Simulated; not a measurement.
# ZnGe2N: a trial structure relaxed

Where does this trial cell of ZnGe2N go when cell and atoms are let free?

Method: DFT PBE, scalar-relativistic, plane waves, PAW.

## 1. The system as given

The structure is tetragonal, space group P4/mmm (No. 123). Conventional cell: a = 2.821 Å, b = 2.821 Å, c = 7.814 Å, α = 90.00°, β = 90.00°, γ = 90.00°. Around Zn (site symmetry 4/mmm) lie 8 Ge at 2.76 Å and 4 Zn at 2.82 Å. Ge (site symmetry 4mm) has 4 Zn at 2.76 Å and 4 Ge at 2.82 Å and 4 N at 2.82 Å as nearest neighbours. Around N (site symmetry 4/mmm) lie 4 N at 2.82 Å and 8 Ge at 2.82 Å.

Coordinates:

```cif
data_structure
_symmetry_space_group_name_H-M 'P 1'
_symmetry_Int_Tables_number 1
_cell_length_a 2.8207
_cell_length_b 2.8207
_cell_length_c 7.8142
_cell_angle_alpha 90.000
_cell_angle_beta 90.000
_cell_angle_gamma 90.000
_cell_volume 62.17
loop_
_atom_site_label
_atom_site_type_symbol
_atom_site_fract_x
_atom_site_fract_y
_atom_site_fract_z
_atom_site_occupancy
Zn1 Zn 0.00000 0.00000 0.50000 1
Ge1 Ge 0.50000 0.50000 0.74408 1
Ge2 Ge 0.50000 0.50000 0.25592 1
N1 N 0.00000 0.00000 0.00000 1
```

The cell is invented: species swapped into a database cell of Fe2PtRh (P4/mmm, No. 123), with Ge on the Fe sites, Zn on the Rh sites and N on the Pt sites. The dimensions are guesses.

## 2. The guess as it stands, on a coarse mesh

input.yaml

```yaml
crystal:
  lattice:
    - [2.82070038, 0.0, 0.0]
    - [0.0, 2.82070038, 0.0]
    - [0.0, 0.0, 7.81420793]
  atoms:
    - { symbol: Zn, position: [0.0, 0.0, 0.5] }
    - { symbol: Ge, position: [0.5, 0.5, 0.74408102] }
    - { symbol: Ge, position: [0.5, 0.5, 0.25591898] }
    - { symbol: "N", position: [0.0, 0.0, 0.0] }
basis:
  ecutwfc: 420
kpoints:
  mp_grid: { grid: [6, 6, 2] }
hamiltonian:
  xc: pbe
scf:
  occupations: { method: gaussian, width: 0.1 }
  lower_state_search: "off"
output:
  forces: true
  stress: true
  eigenvalues: true
```

Run with:

```bash
$ dft run input.yaml --threads 1 --pin off --max-ram 2560MiB --backend cpu --events-out ev --progress --plain --runs-dir out
```

The program printed, shortened:

```text
Warning: RAYON_NUM_THREADS=1 ignored (pool sized by the plan → 1); use --threads N
[...]
Pseudopotentials: kind: paw
Pseudopotential: Zn, paw, valence charge 12, recommended cutoff 420 eV (normal), Zn.paw
Pseudopotential: Ge, paw, valence charge 14, recommended cutoff 420 eV (normal), Ge.paw
Pseudopotential: N, paw, valence charge 5, recommended cutoff 420 eV (normal), N.paw
Functional definition: PBE
[...]
Crystal: 4 atoms, lattice volume = 62.173 Å³
Basis set: ecut = 420 eV, 1231 PW (Γ), exchange–correlation on 40×40×108 points (8 copies of the dense FFT grid, shifted against one another)
Bands: 27, of which v1, the nominal top of the filled ones, is band 23 counted from 1 (22 counted from 0)
Symmetry: 16 space group operations
[...]
SCF converged after 9 iterations
Free energy (F): -12288.034995 eV
[...]
E sigma→0 (E₀):  -12288.025190 eV
Entropy (-TS):   -0.019611 eV (-4.903 meV/atom)
Fermi energy:    9.853905 eV
[...]
--- Forces (eV/Å), atoms counted from 1 ---
  atom   1  Zn     0.00000000     0.00000000     0.00000000
  atom   2  Ge     0.00000000     0.00000000     1.92799281
  atom   3  Ge    -0.00000000     0.00000000    -1.92799281
  atom   4  N      0.00000000     0.00000000     0.00000000
[...]
--- Stress (GPa, compression-positive) ---
        1.111347       0.000000       0.000000
        0.000000       1.111347       0.000000
        0.000000       0.000000      -6.237929
  P = ⅓ Tr σ = -1.3384 GPa (-13.384 kbar)
--- Band table (eV; the first three rows and the last of 20) ---
[... band rows left out ...]
[...]
```

Wall time 2 s (1 thread of Arm Neoverse V2, shared host); peak memory 0.34 GiB.

The probe gives pressure -1.3 GPa, largest force 1.93 eV/Å, gap on this mesh none (metal). A cheap, loose relaxation comes first.

## 3. Rough relaxation on the coarse mesh

Changes to input.yaml since step 2:

```diff
@@ -23 +23,6 @@
   eigenvalues: true
+relax:
+  adjacent_minimum: "off"
+  f_tol: 0.04
+  max_steps: 70
+  cell: { stress_tol: 0.4 }
```

Run with:

```bash
$ dft run input.yaml --threads 1 --pin off --max-ram 2560MiB --backend cpu --events-out ev --progress --plain --runs-dir out
```

The program printed:

```text
Warning: RAYON_NUM_THREADS=1 ignored (pool sized by the plan → 1); use --threads N
Engine: dft, aarch64-unknown-linux-gnu
[... 5 set-up lines as earlier in the session ...]
  parameter kappa = 0.804
  parameter beta = 0.06672455060314922
  exchange = pbe_x(kappa = kappa, mu = beta*pi^2/3)
  correlation = pbe_c(beta = beta)
Crystal: 4 atoms, lattice volume = 62.173 Å³
Basis set: ecut = 420 eV, 1231 PW (Γ), exchange–correlation on 40×40×108 points (8 copies of the dense FFT grid, shifted against one another)
Bands: 27, of which v1, the nominal top of the filled ones, is band 23 counted from 1 (22 counted from 0)
[... 1 set-up line as earlier in the session ...]
Space group: P4/mmm (ITA 123), of the structure as read, at distance tolerance 4.0e-5 Å
k-points: 20 of 72
Non-local potential: Zn, projectors of the file, l = 0: 2, l = 1: 2, l = 2: 3, l = 3: 1
Non-local potential: Ge, projectors of the file, l = 0: 2, l = 1: 2, l = 2: 3, l = 3: 1
Non-local potential: N, projectors of the file, l = 0: 2, l = 1: 2, l = 2: 1
PAW form: soft (Blöchl's): semilocal exchange-correlation on the pseudo side does not see the compensation charge
PAW one-centre angular grid: Zn, 590 points (default); XC on 64 Gauss nodes
PAW one-centre angular grid: Ge, 590 points (default); XC on 64 Gauss nodes
PAW one-centre angular grid: N, 110 points (default); XC on 64 Gauss nodes
Initial density: superposition of atomic densities (neutral atoms: chi_scale 0, normalization atom), corrected by the library's trained network
Initial wavefunctions: pseudopotential atomic-orbital guess
Functional: x = pbe(κ = 0.804, μ = 0.2195149727645171), c = pbe(β = 0.06672455060314922)
SCF iter   1: F=—  HF=-12288.039702 eV  |F-HF|=—  |Δ(HF+E_count)|=         —  Δρ=5.35e-3  dr2=6.12e-2  ethr=1.77e-3  ⟨swp⟩=5.3  Hψ=2231  notcnv=0
preconditioner: auto → Kerker (q_TF=auto, 2.585 Å⁻¹)  [metal: Δε(μ)=0.053 eV  Ē_g=17.139 eV  σ=0.100 eV  W_gap=0.29  n_scr=18 (ndim 8)  ℏωp=31.6 eV  f_vac=0.000  D(μ)=3.49/eV (n_scr^D=30)]
SCF iter   2: F=—  HF=-12288.036053 eV  |F-HF|=—  |Δ(HF+E_count)|=   3.65e-3  Δρ=2.50e-3  dr2=1.71e-2  ethr=1.36e-4  ⟨swp⟩=1.0  Hψ=700  notcnv=0
SCF iter   3: F=—  HF=-12288.035197 eV  |F-HF|=—  |Δ(HF+E_count)|=   8.55e-4  Δρ=1.07e-3  dr2=6.81e-4  ethr=3.80e-5  ⟨swp⟩=1.1  Hψ=538  notcnv=0
SCF iter   4: F=—  HF=-12288.034953 eV  |F-HF|=—  |Δ(HF+E_count)|=   2.44e-4  Δρ=5.10e-4  dr2=1.43e-4  ethr=1.51e-6  ⟨swp⟩=2.0  Hψ=706  notcnv=0
SCF iter   5: F=—  HF=-12288.034928 eV  |F-HF|=—  |Δ(HF+E_count)|=   2.57e-5  Δρ=1.67e-4  dr2=8.29e-5  ethr=3.18e-7  ⟨swp⟩=2.0  Hψ=780  notcnv=0
SCF iter   6: F=—  HF=-12288.034996 eV  |F-HF|=—  |Δ(HF+E_count)|=   6.82e-5  Δρ=7.97e-5  dr2=1.33e-5  ethr=1.84e-7  ⟨swp⟩=1.4  Hψ=648  notcnv=0
SCF iter   7: F=—  HF=-12288.034996 eV  |F-HF|=—  |Δ(HF+E_count)|=   9.34e-8  Δρ=6.30e-5  dr2=5.79e-6  ethr=2.95e-8  ⟨swp⟩=1.9  Hψ=586  notcnv=0
SCF iter   8: F=—  HF=-12288.034996 eV  |F-HF|=—  |Δ(HF+E_count)|=   2.79e-7  Δρ=2.06e-5  dr2=5.16e-7  ethr=1.29e-8  ⟨swp⟩=1.0  Hψ=531  notcnv=0
SCF iter   9: F=-12288.034995 eV  HF=-12288.034995 eV  |F-HF|=1.34e-9  |Δ(HF+E_count)|=   1.69e-8  Δρ=3.03e-6  dr2=7.89e-9  ethr=2.22e-10  ⟨swp⟩=5.2  Hψ=1827  notcnv=0
SCF 1 converged in 9 iterations: F = -12288.034995 eV  dr2 = 7.89e-9
relax step   1: F+E_penalty+E_count = -12288.03499548 eV  Δ(F+E_penalty+E_count) = +0.000e0 eV  max|allowed force component| = 1.928e0 eV/Å  Δτ_max = 0.0000 Å  P = -1.338 GPa  Ω = 62.173 Å³  (9 SCF iters, dr2 threshold 1.00e-7 eV, accepted)
Crystal: 4 atoms, lattice volume = 60.282 Å³
Basis set: ecut = 420 eV, 1205 PW (Γ), exchange–correlation on 40×40×108 points (8 copies of the dense FFT grid, shifted against one another)
Initial density: handed on by an earlier stage of this run
Initial wavefunctions: those handed on with the density
iter 1 solved again at ethr=2.59e-3 eV; its pass at ethr=3.10e-3 eV (dr2=1.16e0 eV) is discarded
SCF iter   1: F=—  HF=-12288.895357 eV  |F-HF|=—  |Δ(HF+E_count)|=         —  Δρ=3.12e-2  dr2=1.16e0  ethr=2.59e-3  ⟨swp⟩=1.0  Hψ=3022  notcnv=0
preconditioner: auto → Kerker (q_TF=auto, 2.599 Å⁻¹)  [metal: Δε(μ)=0.026 eV  Ē_g=17.301 eV  σ=0.100 eV  W_gap=0.15  n_scr=18 (ndim 8)  ℏωp=32.1 eV  f_vac=0.000  D(μ)=2.38/eV (n_scr^D=18)]
SCF iter   2: F=—  HF=-12288.821277 eV  |F-HF|=—  |Δ(HF+E_count)|=   7.41e-2  Δρ=1.32e-2  dr2=2.56e-1  ethr=2.58e-3  ⟨swp⟩=1.6  Hψ=554  notcnv=0
SCF iter   3: F=—  HF=-12288.803397 eV  |F-HF|=—  |Δ(HF+E_count)|=   1.79e-2  Δρ=3.56e-3  dr2=3.84e-3  ethr=5.70e-4  ⟨swp⟩=1.7  Hψ=650  notcnv=0
SCF iter   4: F=—  HF=-12288.803333 eV  |F-HF|=—  |Δ(HF+E_count)|=   6.45e-5  Δρ=1.82e-3  dr2=2.06e-3  ethr=8.53e-6  ⟨swp⟩=2.0  Hψ=829  notcnv=0
SCF iter   5: F=—  HF=-12288.802739 eV  |F-HF|=—  |Δ(HF+E_count)|=   5.94e-4  Δρ=1.01e-3  dr2=1.70e-4  ethr=4.58e-6  ⟨swp⟩=2.0  Hψ=714  notcnv=0
SCF iter   6: F=—  HF=-12288.802779 eV  |F-HF|=—  |Δ(HF+E_count)|=   4.02e-5  Δρ=3.70e-4  dr2=3.26e-5  ethr=3.77e-7  ⟨swp⟩=2.0  Hψ=681  notcnv=0
SCF iter   7: F=—  HF=-12288.802783 eV  |F-HF|=—  |Δ(HF+E_count)|=   3.99e-6  Δρ=1.08e-4  dr2=3.61e-6  ethr=7.23e-8  ⟨swp⟩=2.6  Hψ=942  notcnv=0
SCF iter   8: F=—  HF=-12288.802782 eV  |F-HF|=—  |Δ(HF+E_count)|=   1.88e-6  Δρ=5.80e-5  dr2=9.78e-7  ethr=8.02e-9  ⟨swp⟩=2.0  Hψ=938  notcnv=0
SCF iter   9: F=-12288.802782 eV  HF=-12288.802782 eV  |F-HF|=4.70e-9  |Δ(HF+E_count)|=   1.26e-8  Δρ=1.00e-5  dr2=2.74e-8  ethr=8.89e-10  ⟨swp⟩=5.8  Hψ=2232  notcnv=0
SCF 2 converged in 9 iterations: F = -12288.802782 eV  dr2 = 2.74e-8
relax step   2: F+E_penalty+E_count = -12288.80278157 eV  Δ(F+E_penalty+E_count) = -7.678e-1 eV  max|allowed force component| = 1.754e0 eV/Å  Δτ_max = 0.1987 Å  P = -2.042 GPa  Ω = 60.282 Å³  energy of the carried Pulay correction = +2.440e-3 eV  (9 SCF iters, dr2 threshold 4.00e-7 eV, accepted)
Crystal: 4 atoms, lattice volume = 58.522 Å³
Basis set: ecut = 420 eV, 1141 PW (Γ), exchange–correlation on 40×40×108 points (8 copies of the dense FFT grid, shifted against one another)
iter 1 solved again at ethr=2.76e-3 eV; its pass at ethr=3.10e-3 eV (dr2=1.24e0 eV) is discarded
SCF iter   1: F=—  HF=-12289.593853 eV  |F-HF|=—  |Δ(HF+E_count)|=         —  Δρ=3.39e-2  dr2=1.24e0  ethr=2.76e-3  ⟨swp⟩=1.0  Hψ=3157  notcnv=0
preconditioner: auto → Kerker (q_TF=auto, 2.611 Å⁻¹)  [metal: Δε(μ)=0.048 eV  Ē_g=17.569 eV  σ=0.100 eV  W_gap=0.26  n_scr=18 (ndim 8)  ℏωp=32.6 eV  f_vac=0.000  D(μ)=2.82/eV (n_scr^D=26)]
SCF iter   2: F=—  HF=-12289.485377 eV  |F-HF|=—  |Δ(HF+E_count)|=   1.08e-1  Δρ=1.50e-2  dr2=2.81e-1  ethr=2.75e-3  ⟨swp⟩=1.9  Hψ=595  notcnv=0
SCF iter   3: F=—  HF=-12289.464626 eV  |F-HF|=—  |Δ(HF+E_count)|=   2.08e-2  Δρ=4.77e-3  dr2=9.13e-3  ethr=6.25e-4  ⟨swp⟩=1.9  Hψ=734  notcnv=0  defer=4
SCF iter   4: F=—  HF=-12289.463861 eV  |F-HF|=—  |Δ(HF+E_count)|=   7.64e-4  Δρ=1.92e-3  dr2=1.61e-3  ethr=2.03e-5  ⟨swp⟩=2.3  Hψ=819  notcnv=0  defer=4
SCF iter   5: F=—  HF=-12289.463033 eV  |F-HF|=—  |Δ(HF+E_count)|=   8.28e-4  Δρ=9.07e-4  dr2=1.28e-3  ethr=3.58e-6  ⟨swp⟩=2.1  Hψ=725  notcnv=0  defer=4
SCF iter   6: F=—  HF=-12289.462895 eV  |F-HF|=—  |Δ(HF+E_count)|=   1.38e-4  Δρ=3.15e-4  dr2=1.43e-4  ethr=2.84e-6  ⟨swp⟩=1.1  Hψ=535  notcnv=0  defer=4
SCF iter   7: F=—  HF=-12289.462961 eV  |F-HF|=—  |Δ(HF+E_count)|=   6.62e-5  Δρ=1.07e-4  dr2=5.92e-6  ethr=3.19e-7  ⟨swp⟩=2.0  Hψ=667  notcnv=0  defer=4
SCF iter   8: F=-12289.462960 eV  HF=-12289.462961 eV  |F-HF|=2.14e-7  |Δ(HF+E_count)|=   5.36e-7  Δρ=1.88e-5  dr2=2.94e-7  ethr=8.89e-10  ⟨swp⟩=6.2  Hψ=2995  notcnv=0
SCF 3 converged in 8 iterations: F = -12289.462960 eV  dr2 = 2.94e-7
relax step   3: F+E_penalty+E_count = -12289.46296038 eV  Δ(F+E_penalty+E_count) = -6.602e-1 eV  max|allowed force component| = 1.428e0 eV/Å  Δτ_max = 0.1990 Å  P = -0.196 GPa  Ω = 58.522 Å³  energy of the carried Pulay correction = +4.778e-3 eV  (8 SCF iters, dr2 threshold 4.00e-7 eV, accepted)
[... 14 lines left out ...]
relax step   4: F+E_penalty+E_count = -12289.84255031 eV  Δ(F+E_penalty+E_count) = -3.796e-1 eV  max|allowed force component| = 6.776e-1 eV/Å  Δτ_max = 0.1949 Å  P = +4.210 GPa  Ω = 58.331 Å³  energy of the carried Pulay correction = +5.037e-3 eV  (8 SCF iters, dr2 threshold 4.00e-7 eV, accepted)
[... 11 lines left out ...]
relax step   5: F+E_penalty+E_count = -12289.86647314 eV  Δ(F+E_penalty+E_count) = -2.392e-2 eV  max|allowed force component| = 5.333e-1 eV/Å  Δτ_max = 0.0303 Å  P = -2.084 GPa  Ω = 61.988 Å³  energy of the carried Pulay correction = +2.351e-4 eV  (6 SCF iters, dr2 threshold 4.00e-7 eV, accepted)
[... 10 lines left out ...]
relax step   6: F+E_penalty+E_count = -12289.88929567 eV  Δ(F+E_penalty+E_count) = -2.282e-2 eV  max|allowed force component| = 2.562e-2 eV/Å  Δτ_max = 0.0312 Å  P = -0.114 GPa  Ω = 61.112 Å³  energy of the carried Pulay correction = +1.358e-3 eV  (6 SCF iters, dr2 threshold 4.00e-7 eV, accepted)
[... 11 lines left out ...]
relax step   7: F+E_penalty+E_count = -12289.89074533 eV  Δ(F+E_penalty+E_count) = -1.450e-3 eV  max|allowed force component| = 3.220e-2 eV/Å  Δτ_max = 0.0020 Å  P = +0.122 GPa  Ω = 60.993 Å³  energy of the carried Pulay correction = +1.514e-3 eV  (6 SCF iters, dr2 threshold 4.00e-7 eV, accepted)
[... 13 lines left out ...]
relax step   8: F+E_penalty+E_count = -12289.89136214 eV  Δ(F+E_penalty+E_count) = -6.168e-4 eV  max|allowed force component| = 2.230e-2 eV/Å  Δτ_max = 0.0175 Å  P = -0.132 GPa  Ω = 61.552 Å³  energy of the carried Pulay correction = +7.926e-4 eV  (8 SCF iters, accepted)
Basis set: ecut = 420 eV, 1197 PW (Γ), exchange–correlation on 40×40×100 points (8 copies of the dense FFT grid, shifted against one another)
Initial wavefunctions: pseudopotential atomic-orbital guess (no wavefunctions were taken with the density)
iter 1 solved again at ethr=4.89e-8 eV; its pass at ethr=3.10e-3 eV (dr2=2.20e-5 eV) is discarded
SCF iter   1: F=—  HF=-12289.888632 eV  |F-HF|=—  |Δ(HF+E_count)|=         —  Δρ=1.01e-3  dr2=1.43e-5  ethr=4.89e-8  ⟨swp⟩=2.5  Hψ=3420  notcnv=0
preconditioner: auto → Resta (q_TF=auto, 2.590 Å⁻¹)  ε∞=4.3  [insulator: Δε(μ)=0.235 eV  Ē_g=17.526 eV  σ=0.100 eV  W_gap=0.55  n_scr=18 (ndim 8)  ℏωp=31.7 eV  f_vac=0.000  D(μ)=0.78/eV (n_scr^D=2)  ε∞_Penn≈4.3]
SCF iter   2: F=—  HF=-12289.891054 eV  |F-HF|=—  |Δ(HF+E_count)|=   2.42e-3  Δρ=5.11e-4  dr2=3.80e-6  ethr=3.17e-8  ⟨swp⟩=2.0  Hψ=640  notcnv=0
SCF iter   3: F=—  HF=-12289.891795 eV  |F-HF|=—  |Δ(HF+E_count)|=   7.41e-4  Δρ=4.22e-5  dr2=2.78e-7  ethr=8.44e-9  ⟨swp⟩=2.0  Hψ=711  notcnv=0
SCF iter   4: F=—  HF=-12289.891797 eV  |F-HF|=—  |Δ(HF+E_count)|=   2.20e-6  Δρ=4.70e-6  dr2=6.75e-9  ethr=6.19e-10  ⟨swp⟩=2.2  Hψ=995  notcnv=0
iter 5 did not close the SCF: its close was put off for the readings that it lacked (scf_convergence_deferred on its scf_iter line)
SCF iter   5: F=-12289.891797 eV  HF=-12289.891797 eV  |F-HF|=8.24e-10  |Δ(HF+E_count)|=   2.69e-8  Δρ=1.69e-6  dr2=8.54e-10  ethr=1.50e-11  ⟨swp⟩=2.0  Hψ=732  notcnv=0
SCF iter   6: F=-12289.891797 eV  HF=-12289.891797 eV  |F-HF|=1.09e-11  |Δ(HF+E_count)|=  9.51e-10  Δρ=5.46e-7  dr2=1.28e-10  ethr=1.90e-12  ⟨swp⟩=2.0  Hψ=1838  notcnv=0
SCF 9 converged in 6 iterations: F = -12289.891797 eV  dr2 = 1.28e-10
relax step   9: F+E_penalty+E_count = -12289.89179716 eV  Δ(F+E_penalty+E_count) = -4.350e-4 eV  max|allowed force component| = 2.157e-2 eV/Å  Δτ_max = 0.0000 Å  P = -0.152 GPa  Ω = 61.552 Å³  stress off target by 2.50e-1 GPa  SCF on the basis re-selected at this cell (its energy is not comparable with the rows above)  (6 SCF iters)
basis re-selected at this cell: Δ(F+E_penalty+E_count) = -4.350e-4 eV, ΔP = -0.019 GPa vs the last step (what re-selecting the basis moved, of the pressure what is left beyond the Pulay correction that the steps carried, after the strain that the cell walked since its last selection, with what the two solves' SCF thresholds leave and, on support functions, any second-order correction that the steps lacked; it is no measure of the basis error at this ecutwfc). The dense FFT grid was sized anew with the basis: this SCF ran on 20×20×50 points, the steps before it on 20×20×54, so part of this shift can come from that change (see relax.cell in the input reference). This SCF's stress stands 2.50e-1 GPa from its target on what of the cell is left free (relax.cell.stress_tol is 4.00e-1 GPa) and its largest allowed force component is 2.16e-2 eV/Å (relax.f_tol is 4.00e-2 eV/Å): within both
SCF converged after 6 iterations
Free energy (F): -12289.891797 eV
Harris-Foulkes:  -12289.891797 eV  (|F-HF|=1.09e-11)
Internal energy: -12289.887891 eV  (E = F + TS)
E sigma→0 (E₀):  -12289.889844 eV
Entropy (-TS):   -0.003906 eV (-0.977 meV/atom)
Fermi energy:    10.424263 eV
--- Per-component energies (eV) ---
  E_band       = -186.520141
  E_kinetic    = 475.640209
  E_local      = -6179.003208  (includes V_loc(G=0)·N_el)
  E_nonlocal   = 1488.251064
  E_hartree    = 2653.082504
  E_xc         = -347.104000
  E_vxc        = -255.374921  (∫ρ·V_xc dr)
  E_paw        = -5983.651306  (= ΣΔE_a)
  E_vpaw       = -1022.198390  (= ΣTr[D̂ρ^β])
  E_aug_tail   = 0.000101  (compensation charges beyond the density's cutoff)
  E_ewald      = -4397.103255
  E_smearing   = -0.003906  (= −TS)
  E_closure    = -0.000000  (closes the sum)
  Σ components = -12289.891797   (vs F -12289.891797, Δ=0.00e0)
--- Forces (eV/Å), atoms counted from 1 ---
  atom   1  Zn     0.00000000     0.00000000     0.00000000
  atom   2  Ge    -0.00000000     0.00000000     0.02156708
  atom   3  Ge     0.00000000    -0.00000000    -0.02156708
  atom   4  N      0.00000000    -0.00000000     0.00000000
  max |Σ_I F_I| component: 1.29e-26 eV/Å
--- Stress (GPa, compression-positive) ---
       -0.102617      -0.000000      -0.000000
       -0.000000      -0.102617      -0.000000
       -0.000000      -0.000000      -0.249918
  P = ⅓ Tr σ = -0.1517 GPa (-1.517 kbar)
--- Band table (eV; the first three rows and the last of 20) ---
  k-point 0: bands = ["-14.5948", "-14.5914", "-14.5858", "-14.4827", "-14.4827", "-14.4633", "-14.4465", "-14.4417", "-14.4338", "-14.4338", "-6.1569", "-0.3024", "1.3495", "3.2338", "3.2995", "3.7430", "3.7430", "3.9023", "6.2637", "7.9162", "8.5480", "8.5480", "11.5230", "14.0142", "16.8350", "16.8350", "17.5877"]
  k-point 1: bands = ["-14.5948", "-14.5910", "-14.5858", "-14.4827", "-14.4827", "-14.4637", "-14.4465", "-14.4417", "-14.4338", "-14.4338", "-6.1488", "-0.6649", "2.4108", "3.2201", "3.2338", "3.7426", "3.7426", "3.9023", "4.8053", "8.5526", "8.5526", "8.8432", "10.8815", "16.4731", "16.4731", "16.8850", "17.6315"]
  k-point 2: bands = ["-14.5905", "-14.5655", "-14.5649", "-14.4994", "-14.4811", "-14.4566", "-14.4511", "-14.4510", "-14.4440", "-14.4329", "-5.7646", "0.1629", "1.6173", "3.2736", "3.4178", "3.6642", "3.7511", "3.8515", "5.0761", "8.2041", "8.5763", "8.7906", "12.2152", "12.4111", "14.2431", "15.7029", "17.2667"]
  k-point 19: bands = ["-14.5549", "-14.5338", "-14.5307", "-14.5307", "-14.5277", "-14.4685", "-14.4685", "-14.4048", "-14.4014", "-14.3867", "-2.5090", "3.2036", "3.3924", "3.3924", "3.7073", "4.0778", "4.1390", "4.3952", "4.3952", "6.8973", "7.8806", "8.7862", "8.7862", "11.4576", "12.6028", "12.6858", "12.6858"]
--- Relaxed structure (8 steps of the walk, 8 accepted, 1 SCFs on fresh bases) ---
  F+E_penalty+E_count = -12289.89179716 eV   max|allowed force component| = 2.157e-2 eV/Å   (the final SCF, on the basis selected at the relaxed cell)
  cell:  # Å, volume = 61.5518 Å³
    - [2.882170818546026, -1.645554976544001e-33, 1.2940017249278435e-32]
    - [1.0970366510293342e-33, 2.882170818546026, -8.924136038158548e-34]
    - [3.242879738615988e-32, -2.472260261750215e-33, 7.409713951981247]
  atoms:
    - { symbol: Zn, position: [-1.6270844895787003e-33, 2.7778119223145007e-34, 0.5] }
    - { symbol: Ge, position: [0.5, 0.5, 0.8225343194256673] }
    - { symbol: Ge, position: [0.5, 0.5, 0.17746568057433265] }
    - { symbol: N, position: [5.387724091198416e-33, 2.6337871082914726e-34, 1.6649705493344933e-18] }
```

Wall time 20 s (1 thread of Arm Neoverse V2, shared host); peak memory 0.36 GiB.

The steps of the relaxation:

```csv
step,energy from step 1 (eV/cell),largest force component (eV/Å),pressure (GPa),volume (Å³)
1,0.0000,1.9280,-1.34,62.17
2,-0.7678,1.7542,-2.04,60.28
3,-1.4280,1.4275,-0.20,58.52
4,-1.8076,0.6776,4.21,58.33
5,-1.8315,0.5333,-2.08,61.99
6,-1.8543,0.0256,-0.11,61.11
7,-1.8558,0.0322,0.12,60.99
8,-1.8564,0.0223,-0.13,61.55
9,-1.8568,0.0216,-0.15,61.55
```

Step 1 is the start. Step 9 repeats the geometry before it on a plane-wave basis chosen anew for that cell, so its energy need not be comparable with the rows above.

|  | before | after | change |
| --- | --- | --- | --- |
| a (Å) | 2.821 | 2.882 | +2.2 % |
| b (Å) | 2.821 | 2.882 | +2.2 % |
| c (Å) | 7.814 | 7.410 | -5.2 % |
| volume (Å³/atom) | 15.54 | 15.39 | -1.0 % |
| shortest distance (Å) | 2.760 | 2.425 | -12.1 % |
| space group (0.01 Å) | P4/mmm | P4/mmm | same |

Forces and stress were held to the start's 16 operations: a distortion of lower symmetry was not tested.

## 4. Another rough relaxation

The end of the coarse run is made exact in the group found at a tolerance of 0.06 Å and reduced to its primitive cell.

input.yaml

```yaml
crystal:
  lattice:
    - [2.8821708185, 0.0, 0.0]
    - [0.0, 2.8821708185, 0.0]
    - [0.0, 0.0, 7.409713952]
  atoms:
    - { symbol: Zn, position: [0.0, 0.0, 0.5] }
    - { symbol: Ge, position: [0.5, 0.5, 0.8225343194] }
    - { symbol: Ge, position: [0.5, 0.5, 0.1774656806] }
    - { symbol: "N", position: [0.0, 0.0, 0.0] }
basis:
  ecutwfc: 420
kpoints:
  mp_grid: { grid: [6, 6, 4] }
hamiltonian:
  xc: pbe
scf:
  occupations: { method: gaussian, width: 0.1 }
  lower_state_search: "off"
output:
  forces: true
  stress: true
  eigenvalues: true
relax:
  adjacent_minimum: "off"
  f_tol: 0.04
  max_steps: 70
  cell: { stress_tol: 0.4 }
```

Run with:

```bash
$ dft run input.yaml --threads 1 --pin off --max-ram 2560MiB --backend cpu --events-out ev --progress --plain --runs-dir out
```

The program printed, shortened:

```text
[...]
relax step   4: F+E_penalty+E_count = -12289.88447579 eV  Δ(F+E_penalty+E_count) = +9.569e-4 eV  max|allowed force component| = 9.985e-4 eV/Å  Δτ_max = 0.0000 Å  P = +0.116 GPa  Ω = 60.598 Å³  stress off target by 2.17e-1 GPa  SCF on the basis re-selected at this cell (its energy is not [...]
SCF converged after 6 iterations
Free energy (F): -12289.884476 eV
[...]
E sigma→0 (E₀):  -12289.881853 eV
[...]
  cell:  # Å, volume = 60.5982 Å³
    - [2.881654746268546, 7.029372877294799e-35, 0.0]
    - [7.029372877294799e-35, 2.881654746268546, 0.0]
    - [0.0, 0.0, 7.297529612250971]
  atoms:
    - { symbol: Zn, position: [-2.0359889017122315e-35, 4.045875381607639e-36, 0.5] }
    - { symbol: Ge, position: [0.49999999999999994, 0.49999999999999994, 0.8194611900003254] }
    - { symbol: Ge, position: [0.49999999999999994, 0.49999999999999994, 0.18053880999967445] }
    - { symbol: N, position: [4.4374117088599916e-35, 4.3068995997758744e-36, 0.0] }
```

Wall time 11 s (1 thread of Arm Neoverse V2, shared host); peak memory 0.36 GiB.

[end of part 1 of 2]
